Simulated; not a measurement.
# Si: a test of stability by relaxation

The task, for Si: relax the cell and disturb the structure and relax it again.

Computed with an electronic-structure code (DFT LDA, scalar-relativistic, plane waves, PAW, unless a step's input says otherwise).

1 further run of the same task is left out (it didn't finish).

### Step 1. The starting structure

It takes space group I4_1/amd (No. 141, tetragonal). Conventional cell: a = 4.743 Å, b = 4.743 Å, c = 2.659 Å, α = 90.00°, β = 90.00°, γ = 90.00°. Si (site symmetry -4m2) is surrounded by 6 Si at 2.46 to 2.66 Å.

Coordinates:

```
Si
1.0
    -2.37137    2.37137    1.32927
     2.37137   -2.37137    1.32927
     2.37137    2.37137   -1.32927
Si
2
Cartesian
  2.3714 0.0000 0.6646
  0.0000 0.0000 1.3293
```

Source of the structure: the Materials Project (structure only).

### Step 2. Quick check of gap, pressure and forces

The input, input.yaml:

```yaml
crystal:
  lattice:
    - [-2.3713723045, 2.3713723045, 1.3292653899]
    - [2.3713723045, -2.3713723045, 1.3292653899]
    - [2.3713723045, 2.3713723045, -1.3292653899]
  atoms:
    - { symbol: Si, position: [0.25, 0.75, 0.5] }
    - { symbol: Si, position: [0.5, 0.5, 0.0] }
basis:
  ecutwfc: 420
kpoints:
  mp_grid: { grid: [8, 8, 8] }
hamiltonian:
  xc: lda
scf:
  occupations: { method: gaussian, width: 0.1 }
output:
  forces: true
  stress: true
  eigenvalues: true
```

Run with:

```
> dft run input.yaml --threads 1 --pin off --max-ram 2560MiB --backend cpu --events-out ev --progress --plain --runs-dir out
```

Log, cut to the lines that bear on the results:

```text
[...]
SCF converged after 6 iterations
Free energy (F): -1216.873945 eV
[...]
E sigma→0 (E₀):  -1216.870629 eV
Entropy (-TS):   -0.006634 eV (-3.317 meV/atom)
Fermi energy:    9.776181 eV
[...]
--- Forces (eV/Å), atoms counted from 1 ---
  atom   1  Si     0.00000000     0.00000000     0.00000000
  atom   2  Si     0.00000000    -0.00000000     0.00000000
[...]
--- Stress (GPa, compression-positive) ---
       -1.041640       0.000000       0.000000
        0.000000      -1.041640      -0.000000
       -0.000000       0.000000       0.160096
  P = ⅓ Tr σ = -0.6411 GPa (-6.411 kbar)
--- Band table (eV; the first three rows and the last of 59) ---
  k-point 0: bands = ["-4.1313", "7.3069", "7.3069", "7.9389", "11.3237", "17.2331", "18.7265", "18.7599"]
[...]
```

It took 2.9 s on 1 thread of Intel Xeon at 2.50GHz (Skylake/Cascade Lake), shared host; peak memory 0.29 GiB.

The probe gives pressure -0.6 GPa, largest force 0.00 eV/Å, gap on this mesh none (metal). The gap decides the next run's mesh: 18×18×18 points.

### Step 3. The relaxation

input.yaml, as its differences from that of step 2:

```diff
@@ -11,3 +11,3 @@
 kpoints:
-  mp_grid: { grid: [8, 8, 8] }
+  mp_grid: { grid: [18, 18, 18] }
 hamiltonian:
@@ -20 +20,6 @@
   eigenvalues: true
+relax:
+  adjacent_minimum: "off"
+  f_tol: 0.005
+  max_steps: 80
+  cell: { stress_tol: 0.05 }
```

Run with:

```
> dft run input.yaml --threads 1 --pin off --max-ram 2560MiB --backend cpu --events-out ev --progress --plain --runs-dir out
```

Log:

```text
Warning: RAYON_NUM_THREADS=1 ignored (pool sized by the plan → 1); use --threads N
Engine: dft, x86_64-unknown-linux-gnu
Pseudopotentials: kind: paw
Pseudopotential: Si, paw, valence charge 4, recommended cutoff 420 eV (normal), Si.paw
Functional definition: SPW92
  exchange = slater_x
  correlation = pw_c
Crystal: 2 atoms, lattice volume = 29.900 Å³
Basis set: ecut = 420 eV, 581 PW (Γ)
Bands: 8, of which v1, the nominal top of the filled ones, is band 4 counted from 1 (3 counted from 0)
Symmetry: 16 space group operations
Space group: I41/amd (ITA 141), of the structure as read, at distance tolerance 3.1e-5 Å
k-points: 480 of 5832
Non-local potential: Si, projectors of the file, l = 0: 2, l = 1: 2, l = 2: 2
PAW form: soft (Blöchl's): semilocal exchange-correlation on the pseudo side does not see the compensation charge
PAW frozen core: Si, regenerated for the run's functional, and the local potential with it (the file was generated under x = pbe(κ = 0.804, μ = 0.2195149727645171), c = pbe(β = 0.06672455060314922))
PAW one-centre angular grid: Si, 110 points (default); XC on 64 Gauss nodes
Initial density: superposition of atomic densities (neutral atoms: chi_scale 0, normalization atom), corrected by the library's trained network
Initial wavefunctions: pseudopotential atomic-orbital guess
Functional: x = slater, c = lda
SCF iter   1: F=—  HF=-1216.882005 eV  |F-HF|=—  |Δ(HF+E_count)|=         —  Δρ=4.83e-3  dr2=5.57e-3  ethr=1.77e-3  ⟨swp⟩=5.1  Hψ=31194  notcnv=0
preconditioner: auto → none  [metal: Δε(μ)=0.008 eV  Ē_g=10.167 eV  σ=0.100 eV  W_gap=0.05  n_scr=4 (ndim 8)  ℏωp=19.2 eV  f_vac=0.000  D(μ)=0.74/eV (n_scr^D=4)  sad-step TF]
SCF iter   2: F=—  HF=-1216.880330 eV  |F-HF|=—  |Δ(HF+E_count)|=   1.68e-3  Δρ=2.83e-3  dr2=2.00e-3  ethr=6.96e-5  ⟨swp⟩=1.0  Hψ=7684  notcnv=0
SCF iter   3: F=—  HF=-1216.879484 eV  |F-HF|=—  |Δ(HF+E_count)|=   8.46e-4  Δρ=1.35e-4  dr2=5.23e-6  ethr=2.49e-5  ⟨swp⟩=2.0  Hψ=5682  notcnv=0
SCF iter   4: F=—  HF=-1216.879481 eV  |F-HF|=—  |Δ(HF+E_count)|=   3.23e-6  Δρ=3.26e-5  dr2=3.40e-7  ethr=6.54e-8  ⟨swp⟩=2.4  Hψ=5501  notcnv=0
iter 5 did not close the SCF: its close was put off for the readings that it lacked (scf_convergence_deferred on its scf_iter line)
SCF iter   5: F=-1216.879481 eV  HF=-1216.879481 eV  |F-HF|=5.77e-9  |Δ(HF+E_count)|=   1.43e-7  Δρ=5.61e-6  dr2=1.01e-8  ethr=4.25e-9  ⟨swp⟩=2.0  Hψ=5388  notcnv=0
SCF iter   6: F=-1216.879481 eV  HF=-1216.879481 eV  |F-HF|=2.96e-12  |Δ(HF+E_count)|=   4.38e-9  Δρ=2.91e-7  dr2=1.04e-11  ethr=1.26e-10  ⟨swp⟩=2.1  Hψ=13291  notcnv=0
SCF 1 converged in 6 iterations: F = -1216.879481 eV  dr2 = 1.04e-11
relax step   1: F+E_penalty+E_count = -1216.87948101 eV  Δ(F+E_penalty+E_count) = +0.000e0 eV  max|allowed force component| = 1.041e-17 eV/Å  Δτ_max = 0.0000 Å  P = -0.776 GPa  Ω = 29.900 Å³  (6 SCF iters, dr2 threshold 1.00e-7 eV, accepted)
Crystal: 2 atoms, lattice volume = 29.688 Å³
Basis set: ecut = 420 eV, 557 PW (Γ)
Initial density: handed on by an earlier stage of this run
Initial wavefunctions: those handed on with the density
iter 1 solved again at ethr=1.42e-6 eV; its pass at ethr=3.10e-3 eV (dr2=1.14e-4 eV) is discarded
SCF iter   1: F=—  HF=-1216.881970 eV  |F-HF|=—  |Δ(HF+E_count)|=         —  Δρ=6.37e-4  dr2=1.32e-4  ethr=1.42e-6  ⟨swp⟩=2.6  Hψ=32859  notcnv=0
preconditioner: auto → none  [metal: Δε(μ)=0.006 eV  Ē_g=10.219 eV  σ=0.100 eV  W_gap=0.03  n_scr=4 (ndim 8)  ℏωp=19.3 eV  f_vac=0.000  D(μ)=0.81/eV (n_scr^D=4)]
SCF iter   2: F=—  HF=-1216.881924 eV  |F-HF|=—  |Δ(HF+E_count)|=   4.65e-5  Δρ=2.23e-4  dr2=1.51e-5  ethr=1.42e-6  ⟨swp⟩=1.1  Hψ=3915  notcnv=0
SCF iter   3: F=-1216.881918 eV  HF=-1216.881918 eV  |F-HF|=1.87e-10  |Δ(HF+E_count)|=   5.95e-6  Δρ=2.22e-5  dr2=7.39e-8  ethr=2.50e-9  ⟨swp⟩=3.6  Hψ=19152  notcnv=0
SCF 2 converged in 3 iterations: F = -1216.881918 eV  dr2 = 7.39e-8
relax step   2: F+E_penalty+E_count = -1216.88191785 eV  Δ(F+E_penalty+E_count) = -2.437e-3 eV  max|allowed force component| = 1.388e-17 eV/Å  Δτ_max = 0.0000 Å  P = -0.054 GPa  Ω = 29.688 Å³  energy of the carried Pulay correction = +6.007e-5 eV  (3 SCF iters, dr2 threshold 2.00e-7 eV, accepted)
Crystal: 2 atoms, lattice volume = 29.532 Å³
Basis set: ecut = 420 eV, 565 PW (Γ)
iter 1 solved again at ethr=1.44e-5 eV; its pass at ethr=3.10e-3 eV (dr2=1.15e-3 eV) is discarded
SCF iter   1: F=—  HF=-1216.883637 eV  |F-HF|=—  |Δ(HF+E_count)|=         —  Δρ=2.03e-3  dr2=1.29e-3  ethr=1.44e-5  ⟨swp⟩=1.9  Hψ=33951  notcnv=0
preconditioner: auto → none  [metal: Δε(μ)=0.005 eV  Ē_g=10.260 eV  σ=0.100 eV  W_gap=0.03  n_scr=4 (ndim 8)  ℏωp=19.3 eV  f_vac=0.000  D(μ)=0.78/eV (n_scr^D=4)]
SCF iter   2: F=—  HF=-1216.883181 eV  |F-HF|=—  |Δ(HF+E_count)|=   4.56e-4  Δρ=7.01e-4  dr2=1.46e-4  ethr=1.44e-5  ⟨swp⟩=1.0  Hψ=3897  notcnv=0
SCF iter   3: F=—  HF=-1216.883128 eV  |F-HF|=—  |Δ(HF+E_count)|=   5.26e-5  Δρ=4.45e-5  dr2=2.24e-7  ethr=1.82e-6  ⟨swp⟩=2.0  Hψ=5753  notcnv=0
SCF iter   4: F=-1216.883128 eV  HF=-1216.883128 eV  |F-HF|=1.97e-9  |Δ(HF+E_count)|=   6.38e-8  Δρ=6.69e-6  dr2=8.11e-9  ethr=2.50e-9  ⟨swp⟩=5.0  Hψ=19730  notcnv=0
SCF 3 converged in 4 iterations: F = -1216.883128 eV  dr2 = 8.11e-9
relax step   3: F+E_penalty+E_count = -1216.88312840 eV  Δ(F+E_penalty+E_count) = -1.211e-3 eV  max|allowed force component| = 6.939e-18 eV/Å  Δτ_max = 0.0000 Å  P = +0.361 GPa  Ω = 29.532 Å³  energy of the carried Pulay correction = +1.121e-4 eV  (4 SCF iters, dr2 threshold 2.00e-7 eV, accepted)
Crystal: 2 atoms, lattice volume = 29.643 Å³
iter 1 solved again at ethr=1.85e-6 eV; its pass at ethr=3.10e-3 eV (dr2=1.48e-4 eV) is discarded
SCF iter   1: F=—  HF=-1216.883616 eV  |F-HF|=—  |Δ(HF+E_count)|=         —  Δρ=7.29e-4  dr2=1.70e-4  ethr=1.85e-6  ⟨swp⟩=2.6  Hψ=32552  notcnv=0
preconditioner: auto → none  [metal: Δε(μ)=0.008 eV  Ē_g=10.234 eV  σ=0.100 eV  W_gap=0.04  n_scr=4 (ndim 8)  ℏωp=19.3 eV  f_vac=0.000  D(μ)=0.81/eV (n_scr^D=4)]
SCF iter   2: F=—  HF=-1216.883556 eV  |F-HF|=—  |Δ(HF+E_count)|=   6.03e-5  Δρ=2.47e-4  dr2=1.85e-5  ethr=1.85e-6  ⟨swp⟩=1.1  Hψ=3926  notcnv=0
SCF iter   3: F=-1216.883549 eV  HF=-1216.883549 eV  |F-HF|=7.09e-9  |Δ(HF+E_count)|=   7.27e-6  Δρ=1.61e-5  dr2=2.89e-8  ethr=2.50e-9  ⟨swp⟩=3.8  Hψ=20885  notcnv=0
SCF 4 converged in 3 iterations: F = -1216.883549 eV  dr2 = 2.89e-8
relax step   4: F+E_penalty+E_count = -1216.88354868 eV  Δ(F+E_penalty+E_count) = -4.203e-4 eV  max|allowed force component| = 1.388e-17 eV/Å  Δτ_max = 0.0000 Å  P = -0.018 GPa  Ω = 29.643 Å³  energy of the carried Pulay correction = +7.878e-5 eV  (3 SCF iters, dr2 threshold 2.00e-7 eV, accepted)
Crystal: 2 atoms, lattice volume = 29.635 Å³
iter 1 solved again at ethr=4.98e-8 eV; its pass at ethr=3.10e-3 eV (dr2=3.99e-6 eV) is discarded
SCF iter   1: F=—  HF=-1216.883566 eV  |F-HF|=—  |Δ(HF+E_count)|=         —  Δρ=1.20e-4  dr2=4.61e-6  ethr=4.98e-8  ⟨swp⟩=2.5  Hψ=32098  notcnv=0
preconditioner: auto → none  [metal: Δε(μ)=0.018 eV  Ē_g=10.236 eV  σ=0.100 eV  W_gap=0.10  n_scr=4 (ndim 8)  ℏωp=19.3 eV  f_vac=0.000  D(μ)=0.81/eV (n_scr^D=4)]
SCF iter   2: F=—  HF=-1216.883564 eV  |F-HF|=—  |Δ(HF+E_count)|=   1.65e-6  Δρ=4.03e-5  dr2=5.00e-7  ethr=4.98e-8  ⟨swp⟩=1.1  Hψ=3954  notcnv=0
SCF iter   3: F=-1216.883564 eV  HF=-1216.883564 eV  |F-HF|=9.09e-13  |Δ(HF+E_count)|=   2.01e-7  Δρ=1.23e-6  dr2=2.00e-10  ethr=5.00e-10  ⟨swp⟩=2.6  Hψ=13839  notcnv=0
SCF 5 converged in 3 iterations: F = -1216.883564 eV  dr2 = 2.00e-10
relax step   5: F+E_penalty+E_count = -1216.88356382 eV  Δ(F+E_penalty+E_count) = -1.514e-5 eV  max|allowed force component| = 6.939e-18 eV/Å  Δτ_max = 0.0000 Å  P = +0.002 GPa  Ω = 29.635 Å³  energy of the carried Pulay correction = +8.148e-5 eV  (3 SCF iters, dr2 threshold 4.00e-8 eV, accepted)
Initial wavefunctions: pseudopotential atomic-orbital guess (no wavefunctions were taken with the density)
iter 1 solved again at ethr=1.49e-8 eV; its pass at ethr=3.10e-3 eV (dr2=1.19e-6 eV) is discarded
SCF iter   1: F=—  HF=-1216.883511 eV  |F-HF|=—  |Δ(HF+E_count)|=         —  Δρ=1.52e-5  dr2=5.36e-9  ethr=1.49e-8  ⟨swp⟩=3.1  Hψ=43074  notcnv=0
SCF iter   2: F=—  HF=-1216.883511 eV  |F-HF|=—  |Δ(HF+E_count)|=   2.21e-8  Δρ=7.62e-6  dr2=1.35e-9  ethr=6.71e-11  ⟨swp⟩=1.4  Hψ=4172  notcnv=0
SCF iter   3: F=-1216.883511 eV  HF=-1216.883511 eV  |F-HF|=0.00e0  |Δ(HF+E_count)|=   7.44e-9  Δρ=4.90e-8  dr2=3.31e-13  ethr=1.00e-12  ⟨swp⟩=4.2  Hψ=17163  notcnv=0
SCF 6 converged in 3 iterations: F = -1216.883511 eV  dr2 = 3.31e-13
relax step   6: F+E_penalty+E_count = -1216.88351116 eV  Δ(F+E_penalty+E_count) = +5.266e-5 eV  max|allowed force component| = 8.674e-18 eV/Å  Δτ_max = 0.0000 Å  P = -0.003 GPa  Ω = 29.635 Å³  stress off target by 9.68e-3 GPa  SCF on the basis re-selected at this cell (its energy is not comparable with the rows above)  (3 SCF iters)
basis re-selected at this cell: Δ(F+E_penalty+E_count) = +5.266e-5 eV, ΔP = -0.005 GPa vs the last step (what re-selecting the basis moved, of the pressure what is left beyond the Pulay correction that the steps carried, after the strain that the cell walked since its last selection, with what the two solves' SCF thresholds leave and, on support functions, any second-order correction that the steps lacked; it is no measure of the basis error at this ecutwfc). This SCF's stress stands 9.68e-3 GPa from its target on what of the cell is left free (relax.cell.stress_tol is 5.00e-2 GPa) and its largest allowed force component is 8.67e-18 eV/Å (relax.f_tol is 5.00e-3 eV/Å): within both
SCF converged after 3 iterations
Free energy (F): -1216.883511 eV
Harris-Foulkes:  -1216.883511 eV  (|F-HF|=0.00e0)
Internal energy: -1216.879485 eV  (E = F + TS)
E sigma→0 (E₀):  -1216.881498 eV
Entropy (-TS):   -0.004026 eV (-2.013 meV/atom)
Fermi energy:    9.842865 eV
--- Per-component energies (eV) ---
  E_band       = 34.693091
  E_kinetic    = 83.421154
  E_local      = -4.937106  (includes V_loc(G=0)·N_el)
  E_nonlocal   = 53.419147
  E_hartree    = 2.350320
  E_xc         = -111.543284
  E_vxc        = -96.735586  (∫ρ·V_xc dr)
  E_paw        = -971.649265  (= ΣΔE_a)
  E_vpaw       = -5.175169  (= ΣTr[D̂ρ^β])
  E_aug_tail   = 0.000012  (compensation charges beyond the density's cutoff)
  E_ewald      = -268.109125
  E_core_change = 0.168661  (= ΣΔE_core)
  E_smearing   = -0.004026  (= −TS)
  E_closure    = 0.000000  (closes the sum)
  Σ components = -1216.883511   (vs F -1216.883511, Δ=0.00e0)
--- Forces (eV/Å), atoms counted from 1 ---
  atom   1  Si     0.00000000    -0.00000000     0.00000000
  atom   2  Si    -0.00000000     0.00000000     0.00000000
  max |Σ_I F_I| component: 1.73e-17 eV/Å
--- Stress (GPa, compression-positive) ---
        0.000334       0.000000      -0.000000
        0.000000       0.000334       0.000000
        0.000000       0.000000      -0.009683
  P = ⅓ Tr σ = -0.0030 GPa (-0.030 kbar)
--- Band table (eV; the first three rows and the last of 480) ---
  k-point 0: bands = ["-4.0927", "7.2813", "7.2813", "7.7495", "11.3291", "17.5302", "18.7916", "18.7916"]
  k-point 1: bands = ["-4.0537", "6.4729", "7.3166", "8.3935", "11.5925", "16.9418", "18.4860", "19.2653"]
  k-point 2: bands = ["-3.9368", "5.4134", "7.4225", "8.9929", "12.3479", "15.9839", "17.8159", "19.2385"]
  k-point 479: bands = ["1.4316", "1.4316", "2.9372", "2.9372", "15.8884", "15.8884", "22.8385", "22.8385"]
--- Relaxed structure (5 steps of the walk, 5 accepted, 1 SCFs on fresh bases) ---
  F+E_penalty+E_count = -1216.88351116 eV   max|allowed force component| = 8.674e-18 eV/Å   (the final SCF, on the basis selected at the relaxed cell)
  cell:  # Å, volume = 29.6350 Å³
    - [-2.3824154562818807, 2.3824154562818807, 1.3052992317350631]
    - [2.3824154562818807, -2.3824154562818807, 1.3052992317350631]
    - [2.3824154562818807, 2.3824154562818807, -1.3052992317350631]
  atoms:
    - { symbol: Si, position: [0.24999999999999992, 0.7500000000000001, 0.5000000000000001] }
    - { symbol: Si, position: [0.49999999999999994, 0.49999999999999994, 4.160871892483614e-36] }
```

Run time: 1.8 min. Hardware: 1 thread of Intel Xeon at 2.50GHz (Skylake/Cascade Lake), shared host; peak memory 0.45 GiB.

Relaxation path:

```csv
step,energy from step 1 (eV/cell),largest force component (eV/Å),pressure (GPa),volume (Å³)
1,0.0000,0.0000,-0.78,29.90
2,-0.0024,0.0000,-0.05,29.69
3,-0.0036,0.0000,0.36,29.53
4,-0.0041,0.0000,-0.02,29.64
5,-0.0041,0.0000,0.00,29.63
6,-0.0040,0.0000,0.00,29.63
```

Step 1 is the start. Step 6 repeats the geometry before it on a plane-wave basis chosen anew for that cell, so its energy need not be comparable with the rows above.

Lengths and angles in the start's conventional setting:

|  | before | after | change |
| --- | --- | --- | --- |
| a (Å) | 4.743 | 4.765 | +0.5 % |
| b (Å) | 4.743 | 4.765 | +0.5 % |
| c (Å) | 2.659 | 2.611 | -1.8 % |
| volume (Å³/atom) | 14.95 | 14.82 | -0.9 % |
| shortest distance (Å) | 2.463 | 2.470 | +0.3 % |
| space group (0.01 Å) | I4_1/amd | I4_1/amd | same |

The run keeps the 16 symmetry operations of the start, so it could not have lowered the symmetry.

### Step 4. Zero of the scan

The input, input.yaml:

```yaml
crystal:
  lattice:
    - [-2.3824154563, 2.3824154563, 1.3052992317]
    - [2.3824154563, -2.3824154563, 1.3052992317]
    - [2.3824154563, 2.3824154563, -1.3052992317]
  atoms:
    - { symbol: Si, position: [0.25, 0.75, 0.5] }
    - { symbol: Si, position: [0.5, 0.5, 0.0] }
basis:
  ecutwfc: 420
kpoints:
  mp_grid: { grid: [14, 14, 14] }
hamiltonian:
  xc: lda
scf:
  occupations: { method: gaussian, width: 0.15 }
output:
  forces: true
  stress: true
  eigenvalues: true
  write_density: true
  write_potential: true
  elf: true
  volumetric_format: npy
```

Run with:

```
> dft run input.yaml --threads 1 --pin off --max-ram 2560MiB --backend cpu --events-out ev --progress --plain --runs-dir out
```

Log, cut to the lines that bear on the results:

```text
Warning: RAYON_NUM_THREADS=1 ignored (pool sized by the plan → 1); use --threads N
[...]
[... 3 set-up lines as earlier in the session ...]
[...]
Crystal: 2 atoms, lattice volume = 29.635 Å³
Basis set: ecut = 420 eV, 581 PW (Γ)
Bands: 8, of which v1, the nominal top of the filled ones, is band 4 counted from 1 (3 counted from 0)
[... 2 set-up lines as earlier in the session ...]
k-points: 244 of 2744
[...]
SCF iter   1: F=—  HF=-1216.885171 eV  |F-HF|=—  |Δ(HF+E_count)|=         —  Δρ=4.83e-3  dr2=5.54e-3  ethr=1.77e-3  ⟨swp⟩=5.0  Hψ=15448  notcnv=0
[...]
SCF iter   6: F=-1216.882637 eV  HF=-1216.882637 eV  |F-HF|=3.41e-12  |Δ(HF+E_count)|=   4.49e-9  Δρ=2.92e-7  dr2=9.88e-12  ethr=1.28e-10  ⟨swp⟩=5.1  Hψ=9631  notcnv=0
the search or the solves at the SCF's close seem to have found levels that the self-consistency loop had missed (the run counts 1). By its estimate they hold under 1e-12 electrons; where the run keeps them, the occupations were computed again with them
[...]
SCF converged after 6 iterations
Free energy (F): -1216.882637 eV
[...]
E sigma→0 (E₀):  -1216.877932 eV
Entropy (-TS):   -0.009409 eV (-4.705 meV/atom)
Fermi energy:    9.855375 eV
[...]
--- Forces (eV/Å), atoms counted from 1 ---
  atom   1  Si     0.00000000     0.00000000     0.00000000
  atom   2  Si    -0.00000000     0.00000000    -0.00000000
[...]
--- Stress (GPa, compression-positive) ---
       -0.460219       0.000000       0.000000
        0.000000      -0.460219      -0.000000
        0.000000      -0.000000       0.576508
  P = ⅓ Tr σ = -0.1146 GPa (-1.146 kbar)
--- Band table (eV; the first three rows and the last of 244) ---
  k-point 0: bands = ["-4.0929", "7.2808", "7.2808", "7.7494", "11.3289", "17.5295", "18.7910", "18.7910"]
[...]
```

Wall time 14 s (1 thread of Intel Xeon at 2.50GHz (Skylake/Cascade Lake), shared host); peak memory 0.36 GiB.

The maps below are laid out on this run's own conventional cell (a, b, c = 4.765, 4.765, 2.611 Å).

Density in a lattice plane of the grid's cell (edges 4.76 and 2.61 Å, at 0.000 of the third edge), which holds Si.

Ten even steps from '0' (0.04 e/Å³) to '9' (0.47 e/Å³):
```
776543334567876543334567
887643333456765433334678
567765444566766544456776
124787656677877665678742
004799878888788887899740
125899999974347999999852
568998899841014899889986
888776788741014788767788
776555567764346776555567
665443345677777654334456
```
Columns run along the first of these edges and rows up along the second, over one cell in 24 and 10 even steps from the bottom left corner. Atoms in the plane (fractional): Si at (0.50, 0.25), Si at (0.00, 0.50).

ELF in the same plane.

Ten even steps from '0' (0.27) to '9' (0.87):
```
776420002467776420002467
666531001357775310013566
223454323467776432345432
101367666677777666676310
521589998865556889998512
112699999741114799999621
235899998522322589999753
677777887411311478877777
776544555411111455544567
765321124555555542112356
```
Columns run along the first of these edges and rows up along the second, over one cell in 24 and 10 even steps from the bottom left corner. Atoms in the plane (fractional): Si at (0.50, 0.25), Si at (0.00, 0.50).

Both are smooth fields of the valence electrons: close to the nuclei they are not physical.

Outside the cores ELF peaks at 0.87 on the Si–Si line, 1.1 Å from Si.

The reference gives a free energy of -1216.8826 eV, pressure -0.11 GPa, largest force 0.000 eV/Å and gap on the mesh none (metal).

### Step 5. The disturbance

All atoms moved at random, sigma 0.15 Å a component, cell strained at random, sigma 0.01. Displacements in the unstrained cell, with the mean shift removed:

```
atom  ux (Å)  uy (Å)  uz (Å)
 Si1  -0.267   0.089   0.115
 Si2   0.267  -0.089  -0.115
```

Strain (xx, yy, zz, yz, xz, xy; engineering shear): (0.0121, 0.0062, 0.0102, 0.0030, 0.0050, -0.0038).

### Step 6. Single point of the disturbed structure

The input, input.yaml:

```yaml
crystal:
  lattice:
    - [-2.4125684145, 2.4037286754, 1.3162233227]
    - [2.4190973702, -2.3997735802, 1.3209211]
    - [2.403464424, 2.3906695897, -1.3090045335]
  atoms:
    - { symbol: Si, position: [0.3125393867, 0.7378950253, 0.4625121756] }
    - { symbol: Si, position: [0.4374606133, 0.5121049747, 0.0374878244] }
basis:
  ecutwfc: 420
kpoints:
  mp_grid: { grid: [14, 14, 14] }
hamiltonian:
  xc: lda
scf:
  occupations: { method: gaussian, width: 0.15 }
output:
  forces: true
  stress: true
  eigenvalues: true
```

Run with:

```
> dft run input.yaml --threads 1 --pin off --max-ram 2560MiB --backend cpu --events-out ev --progress --plain --runs-dir out
```

Log, cut to the lines that bear on the results:

```text
Warning: RAYON_NUM_THREADS=1 ignored (pool sized by the plan → 1); use --threads N
[...]
[... 3 set-up lines as earlier in the session ...]
[...]
Crystal: 2 atoms, lattice volume = 30.487 Å³
Basis set: ecut = 420 eV, 597 PW (Γ)
Bands: 8, of which v1, the nominal top of the filled ones, is band 4 counted from 1 (3 counted from 0)
Symmetry: 2 space group operations
Space group: P-1 (ITA 2), of the structure as read, at distance tolerance 3.1e-5 Å
k-points: 1376 of 2744
[...]
SCF iter   1: F=—  HF=-1215.122998 eV  |F-HF|=—  |Δ(HF+E_count)|=         —  Δρ=5.26e-3  dr2=7.20e-3  ethr=1.77e-3  ⟨swp⟩=5.2  Hψ=91202  notcnv=0
[...]
SCF iter   7: F=-1215.120280 eV  HF=-1215.120280 eV  |F-HF|=5.31e-9  |Δ(HF+E_count)|=   9.10e-8  Δρ=3.73e-6  dr2=7.00e-9  ethr=1.25e-9  ⟨swp⟩=4.4  Hψ=36370  notcnv=0
[...]
SCF converged after 7 iterations
Free energy (F): -1215.120280 eV
[...]
E sigma→0 (E₀):  -1215.115680 eV
Entropy (-TS):   -0.009200 eV (-4.600 meV/atom)
Fermi energy:    9.380877 eV
[...]
--- Forces (eV/Å), atoms counted from 1 ---
  atom   1  Si     8.66278493     0.25993510    -2.03883726
  atom   2  Si    -8.66278493    -0.25993510     2.03883726
[...]
--- Stress (GPa, compression-positive) ---
       72.836380       5.715146     -14.436763
        5.715146      -8.915176      -1.148775
      -14.436763      -1.148775       0.913984
  P = ⅓ Tr σ = 21.6117 GPa (216.117 kbar)
--- Band table (eV; the first three rows and the last of 1376) ---
  k-point 0: bands = ["-4.6965", "6.2492", "7.2592", "7.5587", "9.6718", "17.1885", "17.3584", "18.4411"]
[...]
```

Run time: 55 s. Hardware: 1 thread of Intel Xeon at 2.50GHz (Skylake/Cascade Lake), shared host; peak memory 0.65 GiB.

(Part 1 of 2 ends here.)
